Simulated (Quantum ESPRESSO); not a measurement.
# MnRu: equation of state with PBEsol

The system is MnRu.

```
Ru Mn
1.0
     2.62522    0.00000    0.00000
    -1.31261    2.27351    0.00000
     0.00000    0.00000    4.06551
Ru Mn
1 1
Direct
  0.33333 0.66667 0.00000
  0.66667 0.33333 0.50000
```

The cell comes from a database or a generator and needn't be the stable form of this composition.

```
Program             : Quantum ESPRESSO 7.5
Task                : equation of state
Functional          : PBEsol
Potentials or basis : GBRV 1.5 PBEsol
Cutoff              : 612 eV
Density cutoff      : 4898 eV
k mesh              : 12 × 12 × 7
Occupations         : fermi-dirac, width 0.05 eV
Spin                : collinear spin, ferromagnetic start
Starting moments    : [1.0, 4.0] μB
```

```json
{"Equilibrium volume": "11.96 Å³/atom", "Bulk modulus at fixed shape and positions": "325 GPa", "Pressure derivative of the bulk modulus": "4.6"}
```

Energy against volume, from the lowest point:
```tsv
volume (Å³/atom)	energy (meV/atom)
11.404	27.99
11.647	8.20
11.890	0.00
12.132	2.09
12.375	13.43
12.618	32.97
12.860	59.85
```

All runs of the series together: 6.9 min on 2 threads of Intel(R) Xeon(R) Platinum 8259CL CPU @ 2.50GHz (Skylake/Cascade Lake), on a shared host.

Caveat: the cell was scaled at fixed shape and fractional positions, which overstates the stiffness of a crystal with free parameters, most of all of layers and chains.
